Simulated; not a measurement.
# AlGaN2: Al on a N site

What does an Al on a N site cost in AlGaN2, and how do its neighbours move? It is set in a cell of 36 host atoms, in the charges 0, -1, -2.

Method: DFT PBE, scalar-relativistic, plane waves, PAW.

2 further runs of the same task are left out: 2 set aside as unsound or not needed.

**1. The system as given**

The structure is trigonal, space group P3m1 (No. 156). Conventional cell: a = 3.172 Å, b = 3.172 Å, c = 5.143 Å, α = 90.00°, β = 90.00°, γ = 120.00°. Al (site symmetry 3m) has 4 N at 1.91 to 1.92 Å in its first shell of neighbours. Around Ga (site symmetry 3m) lie 4 N at 1.95 to 1.98 Å. N (site symmetry 3m) is surrounded by 3 Al at 1.92 Å and 1 Ga at 1.98 Å. Around N (site symmetry 3m) lie 1 Al at 1.91 Å and 3 Ga at 1.95 Å.

As a file:

```cif
data_structure
_symmetry_space_group_name_H-M 'P 1'
_symmetry_Int_Tables_number 1
_cell_length_a 3.1722
_cell_length_b 3.1722
_cell_length_c 5.1428
_cell_angle_alpha 90.000
_cell_angle_beta 90.000
_cell_angle_gamma 120.000
_cell_volume 44.82
loop_
_atom_site_label
_atom_site_type_symbol
_atom_site_fract_x
_atom_site_fract_y
_atom_site_fract_z
_atom_site_occupancy
Al1 Al 0.00000 0.00000 0.99930 1
Ga1 Ga 0.66667 0.33333 0.49727 1
N1 N 0.66667 0.33333 0.11166 1
N2 N 0.00000 0.00000 0.62817 1
```

It goes back to an entry of the Materials Project, which need not be the stable form.

This cell was relaxed beforehand with the same method: volume 11.20 Å³/atom, gap on the mesh 2.69 eV.

The host's static dielectric tensor, from an earlier linear-response run, has a mean of 9.71.

The perfect supercell (rows 2 1 -1; -1 -2 -1; -1 1 -1 in vectors of this cell) comes from an earlier run at this level (36 atoms, E(σ→0) -45825.8843 eV, gap 2.65 eV on its own mesh).

**2. Setting up the defect**

The atom at (0.185, 0.518, 0.185) of the supercell is replaced. The other atoms start on their ideal sites. Its neighbours are 3 Al at 1.92 Å, 1 Ga at 1.98 Å.

**3. Charge state 0**

Contents of input.yaml:

```yaml
crystal:
  lattice:
    - [4.7583312058, 2.7472238025, -5.1427755772]
    - [-1.0e-10, -5.4944476051, -5.1427755772]
    - [-4.7583312058, 2.7472238026, -5.1427755772]
  atoms:
    - { symbol: Al, position: [0.0002348707, 0.0002348707, 0.0002348707] }
    - { symbol: Al, position: [0.0002348707, 0.6669015374, 0.333568204] }
    - { symbol: Al, position: [0.333568204, 0.0002348707, 0.6669015374] }
    - { symbol: Al, position: [0.6669015374, 0.0002348707, 0.333568204] }
    - { symbol: Al, position: [0.333568204, 0.6669015374, 0.0002348707] }
    - { symbol: Al, position: [0.0002348707, 0.333568204, 0.6669015374] }
    - { symbol: Al, position: [0.333568204, 0.333568204, 0.333568204] }
    - { symbol: Al, position: [0.6669015374, 0.6669015374, 0.6669015374] }
    - { symbol: Al, position: [0.6669015374, 0.333568204, 0.0002348707] }
    - { symbol: Ga, position: [0.0564652075, 0.3897985408, 0.0564652075] }
    - { symbol: Ga, position: [0.0564652075, 0.0564652075, 0.3897985408] }
    - { symbol: Ga, position: [0.3897985408, 0.3897985408, 0.7231318742] }
    - { symbol: Ga, position: [0.7231318742, 0.3897985408, 0.3897985408] }
    - { symbol: Ga, position: [0.3897985408, 0.0564652075, 0.0564652075] }
    - { symbol: Ga, position: [0.0564652075, 0.7231318742, 0.7231318742] }
    - { symbol: Ga, position: [0.3897985408, 0.7231318742, 0.3897985408] }
    - { symbol: Ga, position: [0.7231318742, 0.0564652075, 0.7231318742] }
    - { symbol: Ga, position: [0.7231318742, 0.7231318742, 0.0564652075] }
    - { symbol: Al, position: [0.1850010793, 0.5183344126, 0.1850010793] }
    - { symbol: "N", position: [0.1850010793, 0.1850010793, 0.5183344126] }
    - { symbol: "N", position: [0.5183344126, 0.5183344126, 0.8516677459] }
    - { symbol: "N", position: [0.8516677459, 0.5183344126, 0.5183344126] }
    - { symbol: "N", position: [0.5183344126, 0.1850010793, 0.1850010793] }
    - { symbol: "N", position: [0.1850010793, 0.8516677459, 0.8516677459] }
    - { symbol: "N", position: [0.5183344126, 0.8516677459, 0.5183344126] }
    - { symbol: "N", position: [0.8516677459, 0.1850010793, 0.8516677459] }
    - { symbol: "N", position: [0.8516677459, 0.8516677459, 0.1850010793] }
    - { symbol: "N", position: [0.1239432837, 0.1239432837, 0.1239432837] }
    - { symbol: "N", position: [0.1239432837, 0.7906099503, 0.457276617] }
    - { symbol: "N", position: [0.457276617, 0.1239432837, 0.7906099503] }
    - { symbol: "N", position: [0.7906099503, 0.1239432837, 0.457276617] }
    - { symbol: "N", position: [0.457276617, 0.7906099503, 0.1239432837] }
    - { symbol: "N", position: [0.1239432837, 0.457276617, 0.7906099503] }
    - { symbol: "N", position: [0.457276617, 0.457276617, 0.457276617] }
    - { symbol: "N", position: [0.7906099503, 0.7906099503, 0.7906099503] }
    - { symbol: "N", position: [0.7906099503, 0.457276617, 0.1239432837] }
  host:
    lattice:
      - [3.1722208039, 0.0, 0.0]
      - [-1.5861104019, 2.7472238026, 0.0]
      - [0.0, 0.0, 5.1427755772]
    atoms:
      - { symbol: Al, position: [0.0, 0.0, 0.9992953879] }
      - { symbol: Ga, position: [0.6666666667, 0.3333333333, 0.4972710442] }
      - { symbol: "N", position: [0.6666666667, 0.3333333333, 0.1116634289] }
      - { symbol: "N", position: [0.0, 0.0, 0.628170149] }
basis:
  ecutwfc: 420
  xc_grid: 2
kpoints:
  mp_grid: { grid: [1, 1, 1], shift: [0.0, 0.0, 0.0] }
hamiltonian:
  xc: pbe
scf:
  occupations: { method: gaussian, width: 0.01 }
output:
  forces: true
  stress: false
  eigenvalues: true
  charged_corrections:
    defect_position: [0.18500108, 0.51833441, 0.18500108]
    epsilon: [[9.311, 0.0, 0.0], [0.0, 9.311, 0.0], [0.0, 0.0, 10.5141]]
relax:
  adjacent_minimum: "off"
  f_tol: 0.025
  max_steps: 45
```

Started as:

```bash
$ dft run input.yaml --threads 4 --pin off --max-ram 10240MiB --backend cpu --events-out ev --progress --plain --runs-dir out
```

Standard output (excerpt; [...] marks lines left out):

```text
Warning: RAYON_NUM_THREADS=4 ignored (pool sized by the plan → 4); use --threads N
[...]
Pseudopotentials: kind: paw
Pseudopotential: Al, paw, valence charge 3, recommended cutoff 420 eV (normal), Al.paw
Pseudopotential: Ga, paw, valence charge 13, recommended cutoff 420 eV (normal), Ga.paw
Pseudopotential: N, paw, valence charge 5, recommended cutoff 420 eV (normal), N.paw
Functional definition: PBE
[...]
Crystal: 36 atoms, lattice volume = 403.364 Å³
Basis set: ecut = 420 eV, 7913 PW (Γ), exchange–correlation on 108×108×108 points (8 copies of the dense FFT grid, shifted against one another)
Bands: 152, of which v1, the nominal top of the filled ones, is band 116 counted from 1 (115 counted from 0)
[...]
relax step   1: F+E_penalty+E_count = -45962.48357816 eV  Δ(F+E_penalty+E_count) = +0.000e0 eV  max|allowed force component| = 9.811e0 eV/Å  Δτ_max = 0.0000 Å  (8 SCF iters, dr2 threshold 1.56e-5 eV, accepted)
[...]
relax step   3: F+E_penalty+E_count = -45968.62293632 eV  Δ(F+E_penalty+E_count) = -1.109e0 eV  max|allowed force component| = 8.946e-1 eV/Å  Δτ_max = 0.2000 Å  (8 SCF iters, dr2 threshold 1.00e-4 eV, accepted)
[...]
relax step   4: F+E_penalty+E_count = -45968.97530658 eV  Δ(F+E_penalty+E_count) = -3.524e-1 eV  max|allowed force component| = 2.488e-1 eV/Å  Δτ_max = 0.0528 Å  (7 SCF iters, dr2 threshold 5.63e-5 eV, accepted)
[...]
SCF iter   4: F=—  HF=-45968.990491 eV  |F-HF|=—  |Δ(HF+E_count)|=   2.60e-4  Δρ=2.28e-4  dr2=3.47e-4  ethr=4.79e-7  ⟨swp⟩=2.0  Hψ=248  notcnv=0  defer=26
```

**4. The log goes on: Al on a N site (c), charge +0, atoms relaxed at the host's cell**

Output, continued:

```text
SCF iter   5: F=—  HF=-45968.990336 eV  |F-HF|=—  |Δ(HF+E_count)|=   1.55e-4  Δρ=7.08e-5  dr2=9.34e-5  ethr=1.49e-7  ⟨swp⟩=2.0  Hψ=236  notcnv=0  defer=26
SCF iter   6: F=—  HF=-45968.990320 eV  |F-HF|=—  |Δ(HF+E_count)|=   1.65e-5  Δρ=3.32e-5  dr2=1.64e-5  ethr=4.03e-8  ⟨swp⟩=2.0  Hψ=199  notcnv=0  defer=26
SCF iter   7: F=-45968.990314 eV  HF=-45968.990316 eV  |F-HF|=2.12e-6  |Δ(HF+E_count)|=   3.70e-6  Δρ=1.39e-5  dr2=2.34e-6  ethr=1.88e-9  ⟨swp⟩=11.0  Hψ=676  notcnv=0
SCF 5 converged in 7 iterations: F = -45968.990314 eV  dr2 = 2.34e-6
relax step   5: F+E_penalty+E_count = -45968.99031372 eV  Δ(F+E_penalty+E_count) = -1.501e-2 eV  max|allowed force component| = 1.087e-1 eV/Å  Δτ_max = 0.0690 Å  (7 SCF iters, dr2 threshold 4.36e-6 eV, accepted)
SCF iter   1: F=—  HF=-45968.994497 eV  |F-HF|=—  |Δ(HF+E_count)|=         —  Δρ=1.17e-3  dr2=3.53e-3  ethr=1.40e-5  ⟨swp⟩=3.0  Hψ=318  notcnv=0  defer=26
preconditioner: auto → Kerker (q_TF=auto, 2.488 Å⁻¹)  [metal: Δε(μ)=0.000 eV  Ē_g=15.132 eV  σ=0.010 eV  W_gap=0.00  n_scr=94 (ndim 8)  ℏωp=28.2 eV  f_vac=0.000  D(μ)=225.68/eV (n_scr^D=6940)]
SCF iter   2: F=—  HF=-45968.993933 eV  |F-HF|=—  |Δ(HF+E_count)|=   5.65e-4  Δρ=6.30e-4  dr2=1.32e-3  ethr=1.52e-6  ⟨swp⟩=2.0  Hψ=247  notcnv=0  defer=26
SCF iter   3: F=—  HF=-45968.993683 eV  |F-HF|=—  |Δ(HF+E_count)|=   2.50e-4  Δρ=1.15e-4  dr2=1.06e-4  ethr=5.68e-7  ⟨swp⟩=2.0  Hψ=208  notcnv=0  defer=26
SCF iter   4: F=—  HF=-45968.993625 eV  |F-HF|=—  |Δ(HF+E_count)|=   5.85e-5  Δρ=6.97e-5  dr2=2.66e-5  ethr=4.58e-8  ⟨swp⟩=2.0  Hψ=242  notcnv=0  defer=26
SCF iter   5: F=—  HF=-45968.993610 eV  |F-HF|=—  |Δ(HF+E_count)|=   1.50e-5  Δρ=2.28e-5  dr2=7.15e-6  ethr=1.15e-8  ⟨swp⟩=2.0  Hψ=242  notcnv=0  defer=26
SCF iter   6: F=—  HF=-45968.993609 eV  |F-HF|=—  |Δ(HF+E_count)|=   7.86e-7  Δρ=9.88e-6  dr2=1.58e-6  ethr=3.08e-9  ⟨swp⟩=2.0  Hψ=199  notcnv=0  defer=26
SCF iter   7: F=-45968.993608 eV  HF=-45968.993609 eV  |F-HF|=3.88e-7  |Δ(HF+E_count)|=   2.47e-7  Δρ=5.94e-6  dr2=2.91e-7  ethr=3.94e-10  ⟨swp⟩=11.0  Hψ=643  notcnv=0
SCF 6 converged in 7 iterations: F = -45968.993608 eV  dr2 = 2.91e-7
relax step   6: F+E_penalty+E_count = -45968.99360823 eV  Δ(F+E_penalty+E_count) = -3.295e-3 eV  max|allowed force component| = 1.979e-2 eV/Å  Δτ_max = 0.0222 Å  (7 SCF iters, dr2 threshold 9.14e-7 eV, accepted)
iter 1 solved again at ethr=1.31e-10 eV; its pass at ethr=3.10e-3 eV (dr2=3.05e-7 eV) is discarded
SCF iter   1: F=—  HF=-45968.993668 eV  |F-HF|=—  |Δ(HF+E_count)|=         —  Δρ=6.09e-6  dr2=3.07e-7  ethr=1.31e-10  ⟨swp⟩=1.0  Hψ=358  notcnv=0
preconditioner: auto → Kerker (q_TF=auto, 2.488 Å⁻¹)  [metal: Δε(μ)=0.000 eV  Ē_g=15.134 eV  σ=0.010 eV  W_gap=0.00  n_scr=94 (ndim 8)  ℏωp=28.2 eV  f_vac=0.000  D(μ)=225.68/eV (n_scr^D=6940)]
SCF iter   2: F=—  HF=-45968.993609 eV  |F-HF|=—  |Δ(HF+E_count)|=   5.99e-5  Δρ=2.88e-6  dr2=1.73e-7  ethr=1.31e-10  ⟨swp⟩=2.0  Hψ=243  notcnv=0
SCF iter   3: F=—  HF=-45968.993609 eV  |F-HF|=—  |Δ(HF+E_count)|=   1.20e-8  Δρ=2.21e-6  dr2=1.21e-7  ethr=7.46e-11  ⟨swp⟩=1.0  Hψ=126  notcnv=0
iter 4 did not close the SCF: its close was put off for the readings that it lacked (scf_convergence_deferred on its scf_iter line)
SCF iter   4: F=-45968.993608 eV  HF=-45968.993608 eV  |F-HF|=7.63e-9  |Δ(HF+E_count)|=   2.84e-8  Δρ=9.45e-7  dr2=9.90e-9  ethr=5.21e-11  ⟨swp⟩=2.0  Hψ=170  notcnv=0
iter 5 did not close the SCF: its close was put off for the readings that it lacked (scf_convergence_deferred on its scf_iter line)
SCF iter   5: F=-45968.993608 eV  HF=-45968.993608 eV  |F-HF|=2.40e-9  |Δ(HF+E_count)|=   1.38e-9  Δρ=4.41e-7  dr2=1.43e-9  ethr=4.27e-12  ⟨swp⟩=2.0  Hψ=236  notcnv=0
SCF iter   6: F=-45968.993608 eV  HF=-45968.993608 eV  |F-HF|=3.49e-10  |Δ(HF+E_count)|=  7.71e-10  Δρ=2.42e-7  dr2=3.37e-10  ethr=1.00e-12  ⟨swp⟩=2.0  Hψ=397  notcnv=0
SCF 7 converged in 6 iterations: F = -45968.993608 eV  dr2 = 3.37e-10
relax step   7: F+E_penalty+E_count = -45968.99360849 eV  Δ(F+E_penalty+E_count) = -2.572e-7 eV  max|allowed force component| = 1.986e-2 eV/Å  Δτ_max = 0.0000 Å  (6 SCF iters, accepted)
SCF converged after 6 iterations
Free energy (F): -45968.993608 eV
Harris-Foulkes:  -45968.993608 eV  (|F-HF|=3.49e-10)
Internal energy: -45968.982325 eV  (E = F + TS)
E sigma→0 (E₀):  -45968.987967 eV
Entropy (-TS):   -0.011284 eV (-0.313 meV/atom)
Fermi energy:    10.848172 eV
--- Per-component energies (eV) ---
  E_band       = 11.611238
  E_kinetic    = 3567.713576
  E_local      = -23310.864379  (includes V_loc(G=0)·N_el)
  E_nonlocal   = 4742.400661
  E_hartree    = 10643.197357
  E_xc         = -2055.056462
  E_vxc        = -2131.199828  (∫ρ·V_xc dr)
  E_paw        = -24788.327406  (= ΣΔE_a)
  E_vpaw       = -4142.833864  (= ΣTr[D̂ρ^β])
  E_aug_tail   = 0.000964  (compensation charges beyond the density's cutoff)
  E_ewald      = -14768.046636
  E_smearing   = -0.011284  (= −TS)
  E_closure    = -0.000000  (closes the sum)
  Σ components = -45968.993608   (vs F -45968.993608, Δ=0.00e0)
--- Forces (eV/Å), atoms counted from 1 ---
  atom   1  Al    -0.00000000    -0.00431132    -0.01110783
  atom   2  Al     0.00183112     0.00105720     0.01589563
  atom   3  Al    -0.01719829    -0.00992944     0.00858774
  atom   4  Al     0.01719829    -0.00992944     0.00858774
  atom   5  Al    -0.00183112     0.00105720     0.01589563
  atom   6  Al    -0.00373371     0.00215566    -0.01110783
  atom   7  Al     0.00000000    -0.00211440     0.01589563
  atom   8  Al     0.00000000     0.01985887     0.00858774
  atom   9  Al     0.00373371     0.00215566    -0.01110783
  atom  10  Ga     0.00000000     0.00000000     0.01458448
  atom  11  Ga     0.00427167    -0.01006975    -0.00582735
  atom  12  Ga    -0.01085649     0.00133550    -0.00582735
  atom  13  Ga     0.01085649     0.00133550    -0.00582735
  atom  14  Ga    -0.00427167    -0.01006975    -0.00582735
  atom  15  Ga    -0.00658483     0.00873425    -0.00582735
  atom  16  Ga     0.00000000     0.00000000     0.01476697
  atom  17  Ga    -0.00000000    -0.00000000    -0.01014129
  atom  18  Ga     0.00658483     0.00873425    -0.00582735
  atom  19  Al     0.00000000     0.00000000     0.01255536
  atom  20  N      0.01411910     0.00605464     0.00033690
  atom  21  N     -0.00181608    -0.01525482     0.00033690
  atom  22  N      0.00181608    -0.01525482     0.00033690
  atom  23  N     -0.01411910     0.00605464     0.00033690
  atom  24  N      0.01230302     0.00920018     0.00033690
  atom  25  N      0.00000000     0.00000000     0.00290484
  atom  26  N      0.00000000     0.00000000     0.00747939
  atom  27  N     -0.01230302     0.00920018     0.00033690
  atom  28  N     -0.00000000    -0.01312657    -0.01133805
  atom  29  N      0.00350796     0.00202532    -0.00863256
  atom  30  N      0.00809277     0.00467237     0.00352932
  atom  31  N     -0.00809277     0.00467237     0.00352932
  atom  32  N     -0.00350796     0.00202532    -0.00863256
  atom  33  N     -0.01136794     0.00656329    -0.01133805
  atom  34  N     -0.00000000    -0.00405064    -0.00863256
  atom  35  N     -0.00000000    -0.00934473     0.00352932
  atom  36  N      0.01136794     0.00656329    -0.01133805
  max |Σ_I F_I| component: 9.78e-6 eV/Å
--- Band table (eV) ---
  k-point 0: bands = ["-7.1393", "-6.3135", "-6.3135", "-6.2837", "-6.2293", "-6.2293", "-6.1799", "-6.0538", "-6.0538", "-5.9170", "-5.7241", "-5.7241", "-5.6626", "-5.6626", "-5.5266", "-5.4988", "-5.3530", "-4.8549", "-4.8549", "-4.7932", "-4.7932", "-4.7751", "-4.7751", "-4.7572", "-4.7548", "-4.7548", "-4.7341", "-4.7178", "-4.7178", "-4.7164", "-4.7109", "-4.6710", "-4.6710", "-4.6281", "-4.6281", "-4.6251", "-4.6251", "-4.6071", "-4.6071", "-4.5813", "-4.5637", "-4.4883", "-4.4883", "-4.4683", "-4.4030", "-4.3853", "-4.3853", "-4.3719", "-4.3719", "-4.1968", "-4.1968", "-4.0440", "-3.9328", "-3.8149", "-3.7528", "-3.7528", "-3.6737", "-3.6308", "-3.6308", "-3.4945", "-2.9101", "-2.9101", "1.8717", "2.3415", "2.6896", "2.6896", "2.9389", "3.1469", "3.1482", "3.1592", "3.1592", "3.3098", "3.3098", "3.3753", "3.5706", "3.8045", "3.8045", "3.9052", "3.9052", "4.5413", "4.5413", "5.2275", "5.2827", "5.2827", "5.4275", "5.4350", "5.4350", "5.5190", "5.9034", "5.9034", "5.9452", "5.9452", "6.2222", "6.4736", "6.5162", "6.5162", "6.7042", "6.8120", "6.8494", "6.8494", "7.1416", "7.1416", "7.2054", "7.2054", "7.2735", "7.3635", "7.3635", "7.4220", "7.4365", "7.4651", "7.4651", "8.1085", "8.3523", "8.3523", "10.2845", "10.8482", "10.8482", "11.1266", "12.3644", "12.3644", "12.7513", "13.1119", "13.1474", "13.1474", "13.4837", "13.4837", "14.1525", "14.1921", "14.1921", "14.5446", "14.5446", "14.7114", "15.0493", "15.6445", "15.6445", "15.6775", "15.6775", "15.9538", "16.3791", "16.4779", "16.5874", "16.6157", "16.6157", "17.3016", "17.3016", "17.3066", "17.5716", "17.5716", "17.6525", "17.7257", "17.7257", "17.9913"]
--- Relaxed structure (7 steps of the walk, 7 accepted, 0 SCFs on fresh bases) ---
  F+E_penalty+E_count = -45968.99360849 eV   max|allowed force component| = 1.986e-2 eV/Å
  atoms:
    - { symbol: Al, position: [-0.0027564570795041805, -0.010452129990177098, -0.00275645707950418] }
    - { symbol: Al, position: [-0.02148879539009768, 0.6984563641700141, 0.36512303083668074] }
    - { symbol: Al, position: [0.3341462937165821, -0.001102920935643792, 0.6655637457310231] }
    - { symbol: Al, position: [0.6655637457310231, -0.0011029209356435699, 0.3341462937165822] }
    - { symbol: Al, position: [0.3651230308366807, 0.6984563641700141, -0.021488795390097737] }
    - { symbol: Al, position: [-0.002756457079504282, 0.33057687625382914, 0.6562145366764895] }
    - { symbol: Al, position: [0.36512303083668063, 0.31184453794323563, 0.3651230308366806] }
    - { symbol: Al, position: [0.665563745731023, 0.6674796270499156, 0.6655637457310231] }
    - { symbol: Al, position: [0.6562145366764895, 0.3305768762538292, -0.002756457079504171] }
    - { symbol: Ga, position: [0.031280157145819734, 0.36461349047915304, 0.031280157145819734] }
    - { symbol: Ga, position: [0.059003669869025846, 0.0645498039545255, 0.3846476904442514] }
    - { symbol: Ga, position: [0.3846476904442514, 0.3923370032023593, 0.7312164706211923] }
    - { symbol: Ga, position: [0.7312164706211923, 0.39233700320235937, 0.38464769044425146] }
    - { symbol: Ga, position: [0.3846476904442513, 0.06454980395452553, 0.059003669869025874] }
    - { symbol: Ga, position: [0.05900366986902583, 0.7179810237775848, 0.7312164706211923] }
    - { symbol: Ga, position: [0.38504214722674723, 0.7183754805600806, 0.38504214722674734] }
    - { symbol: Ga, position: [0.7219425311695352, 0.0552758645028687, 0.7219425311695353] }
    - { symbol: Ga, position: [0.7312164706211921, 0.7179810237775848, 0.059003669869026] }
    - { symbol: Al, position: [0.17634304208063678, 0.5096763754139702, 0.17634304208063678] }
    - { symbol: N, position: [0.1886623475500505, 0.18054122200399186, 0.5216431647825773] }
    - { symbol: N, position: [0.5216431647825772, 0.5219956808833841, 0.8472078886706587] }
    - { symbol: N, position: [0.8472078886706584, 0.5219956808833839, 0.5216431647825772] }
    - { symbol: N, position: [0.5216431647825772, 0.18054122200399186, 0.1886623475500505] }
    - { symbol: N, position: [0.18866234755005046, 0.8549764981159108, 0.8472078886706587] }
    - { symbol: N, position: [0.5199610313889073, 0.8532943647222406, 0.5199610313889073] }
    - { symbol: N, position: [0.8510013723695672, 0.18433470570290078, 0.8510013723695674] }
    - { symbol: N, position: [0.8472078886706587, 0.8549764981159109, 0.18866234755005068] }
    - { symbol: N, position: [0.1191100186726363, 0.10335815992166135, 0.11911001867263629] }
    - { symbol: N, position: [0.12495811396915296, 0.8046583736364252, 0.4713250403030919] }
    - { symbol: N, position: [0.45601749204148107, 0.1252653335400753, 0.7919320002067418] }
    - { symbol: N, position: [0.7919320002067419, 0.1252653335400753, 0.45601749204148123] }
    - { symbol: N, position: [0.47132504030309197, 0.8046583736364255, 0.12495811396915324] }
    - { symbol: N, position: [0.11911001867263615, 0.45244335200596975, 0.770024826588328] }
    - { symbol: N, position: [0.4713250403030919, 0.4582914473024865, 0.471325040303092] }
    - { symbol: N, position: [0.7919320002067419, 0.7893508253748147, 0.791932000206742] }
    - { symbol: N, position: [0.770024826588328, 0.4524433520059697, 0.11911001867263638] }
```

It took 14 s on 4 threads of Oxide Virtual Turin-like (Zen 5), shared host; peak memory 0.59 GiB.

The steps of the relaxation:

| step | energy from step 1 (eV/cell) | largest force component (eV/Å) |
| --- | --- | --- |
| 1 | 0.0000 | 9.8107 |
| 2 | -5.0299 | 3.3721 |
| 3 | -6.1394 | 0.8946 |
| 4 | -6.4917 | 0.2488 |
| 5 | -6.5067 | 0.1087 |
| 6 | -6.5100 | 0.0198 |
| 7 | -6.5100 | 0.0199 |

Step 1 is the start. Step 7 solves the same geometry again.

Largest move: Ga10, 0.39 Å.

(Part 1 of 3 ends here.)
